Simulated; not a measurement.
# CHBGe (singlet): trial inputs and their diagnosis at a displaced geometry (v1)

2 inputs are run for CHBGe (singlet) as typed; the log has to tell whether the result can be used and what must change.

Method: the settings change from run to run; program: unnamed code, Gaussian basis.

15 further runs of the same task are left out: 6 that didn't finish, 9 set aside as unsound or not needed. Runs told in other sessions of the task aren't counted.

**1. What is computed**

The geometry is a PBE0/def2-TZVP stationary point (not a proven minimum) with its atoms shifted at random (size 0.040 Å). No spin-orbit coupling is included. The filled d shell of Ge may be among the frozen orbitals whatever the setting's name suggests.

4 atoms, charge 0, spin multiplicity 1.

Atoms are counted from 1 here; the program's logs count them from 0.

Bond lengths: C1–B2 1.461 Å, C1–Ge3 1.768 Å, Ge3–H4 1.475 Å. Angles: B2–C1–Ge3 111.5°, C1–Ge3–H4 171.6°.

**2. Attempt 1**

File in.yaml:

```yaml
crystal:
  periodic: [false, false, false]
  atoms:
    - {symbol: C, position_ang: [-0.018424, -0.323736, 0.614931]}
    - {symbol: B, position_ang: [-0.018864, 0.245654, 1.137829]}
    - {symbol: Ge, position_ang: [0.006518, 0.011827, -0.257852]}
    - {symbol: H, position_ang: [-0.047871, 0.370488, -0.948963]}
basis:
  gaussian: {orbitals: def2-SVPD}
magnetization: {spin_polarized: false}
correlation: {method: mp2, electrons: outside_noble_gas}
output: {forces: true}
```

The run is started by

```sh
> dft run in.yaml --threads 1 --pin off --events-out ev --progress --plain --max-ram 2393MiB
```

Output:

```text
Functional definition: HF
  name "HF"
  cite "Fock, Z. Phys. 61, 126 (1930) doi:10.1007/BF01340294"
  parent pbe
  exchange = exact_x
  correlation = 0
849 factors; integrals over basis functions are off by at most 5.1e-4 eV
mean field evaluation 1: about -58057.2992 eV, gradient 8.0e1 eV
mean field evaluation 2: about -58057.7411 eV, gradient 8.0e1 eV
mean field evaluation 4: about -58070.3712 eV, gradient 4.9e0 eV
mean field evaluation 8: about -58070.4757 eV, gradient 5.0e-1 eV
mean field -58070.47697846 eV, -2134.0506673755 hartree, gradient 2.5e-6 eV, S^2 0.000000; 0 other end points of the search recorded, 0 dependent functions left out
16 core orbitals not correlated: weight in the atoms' cores, before any rotation towards them, 0.971 or more for the frozen orbitals, at most 0.013 for the correlated occupied ones
reference -58070.47697846 eV, -2134.0506673755 hartree; 6, 6 occupied and 64, 64 virtual orbitals, 849 factors
second order -6.82543708 eV of doubles, -0.00000000 eV of singles
the calculation of the forces begins
mean field evaluation 16: about -58070.2107 eV, gradient 9.1e-1 eV
Total energy: -58077.30241554 eV, -2134.3014975616 hartree
Atom 0 at    -0.018424    -0.323736     0.614931 Å, force    -5.661655  -212.838245   102.231602 eV/Å
Atom 1 at    -0.018864     0.245654     1.137829 Å, force    -0.553261   131.896948   140.686822 eV/Å
Atom 2 at     0.006518     0.011827    -0.257852 Å, force    12.648776    35.014655  -153.677666 eV/Å
Atom 3 at    -0.047871     0.370488    -0.948963 Å, force    -6.433860    45.926642   -89.240758 eV/Å
Dipole moment:     0.026778    -0.495101    -1.192582 e Å
```

It took 2.7 s on 1 thread of Arm Neoverse V1, shared host.

**Diagnosis.** The run converged, which proves nothing about the input. The coordinates are scaled by the bohr-ångström factor. The shortest distance is 0.77 Å, against 1.46 Å in the geometry of step 1. Its energy belongs to another geometry. Cure: restore the coordinates in ångström.

**3. Attempt 2**

File in.yaml:

```yaml
crystal:
  periodic: [false, false, false]
  atoms:
    - {symbol: C, position_ang: [-0.034814, -0.611746, 1.162002]}
    - {symbol: B, position_ang: [-0.035647, 0.464198, 2.150093]}
    - {symbol: Ge, position_ang: [0.012317, 0.022349, -0.487248]}
    - {symbol: H, position_ang: [-0.090460, 0.700090, -1.793203]}
basis:
  gaussian: {orbitals: 6-31G}
magnetization: {spin_polarized: false}
correlation: {method: sc_nevpt2, electrons: outside_noble_gas}
output: {forces: true}
```

Launched as before.

Output:

```text
Error: this correlation method needs an active space: name one as the reference
```

It took 0.03 s on 1 thread of Arm Neoverse V1, shared host.

Diagnosis: The run was refused. This method needs an active space and has none. Cure: add an active_space block.

**4. How the runs ended**

```
attempt                 level      ended                                                   cause    time
      1  MP2 on RHF/def2-SVPD  converged  the coordinates are scaled by the bohr-ångström factor   2.7 s
      2     'sc_nevpt2'/6-31G    refused          this method needs an active space and has none  0.03 s
```

1 converged, 1 refused. The input that converges on a wrong geometry or spin is the dangerous one: no error points at it, so geometry and ⟨S²⟩ have to be checked.
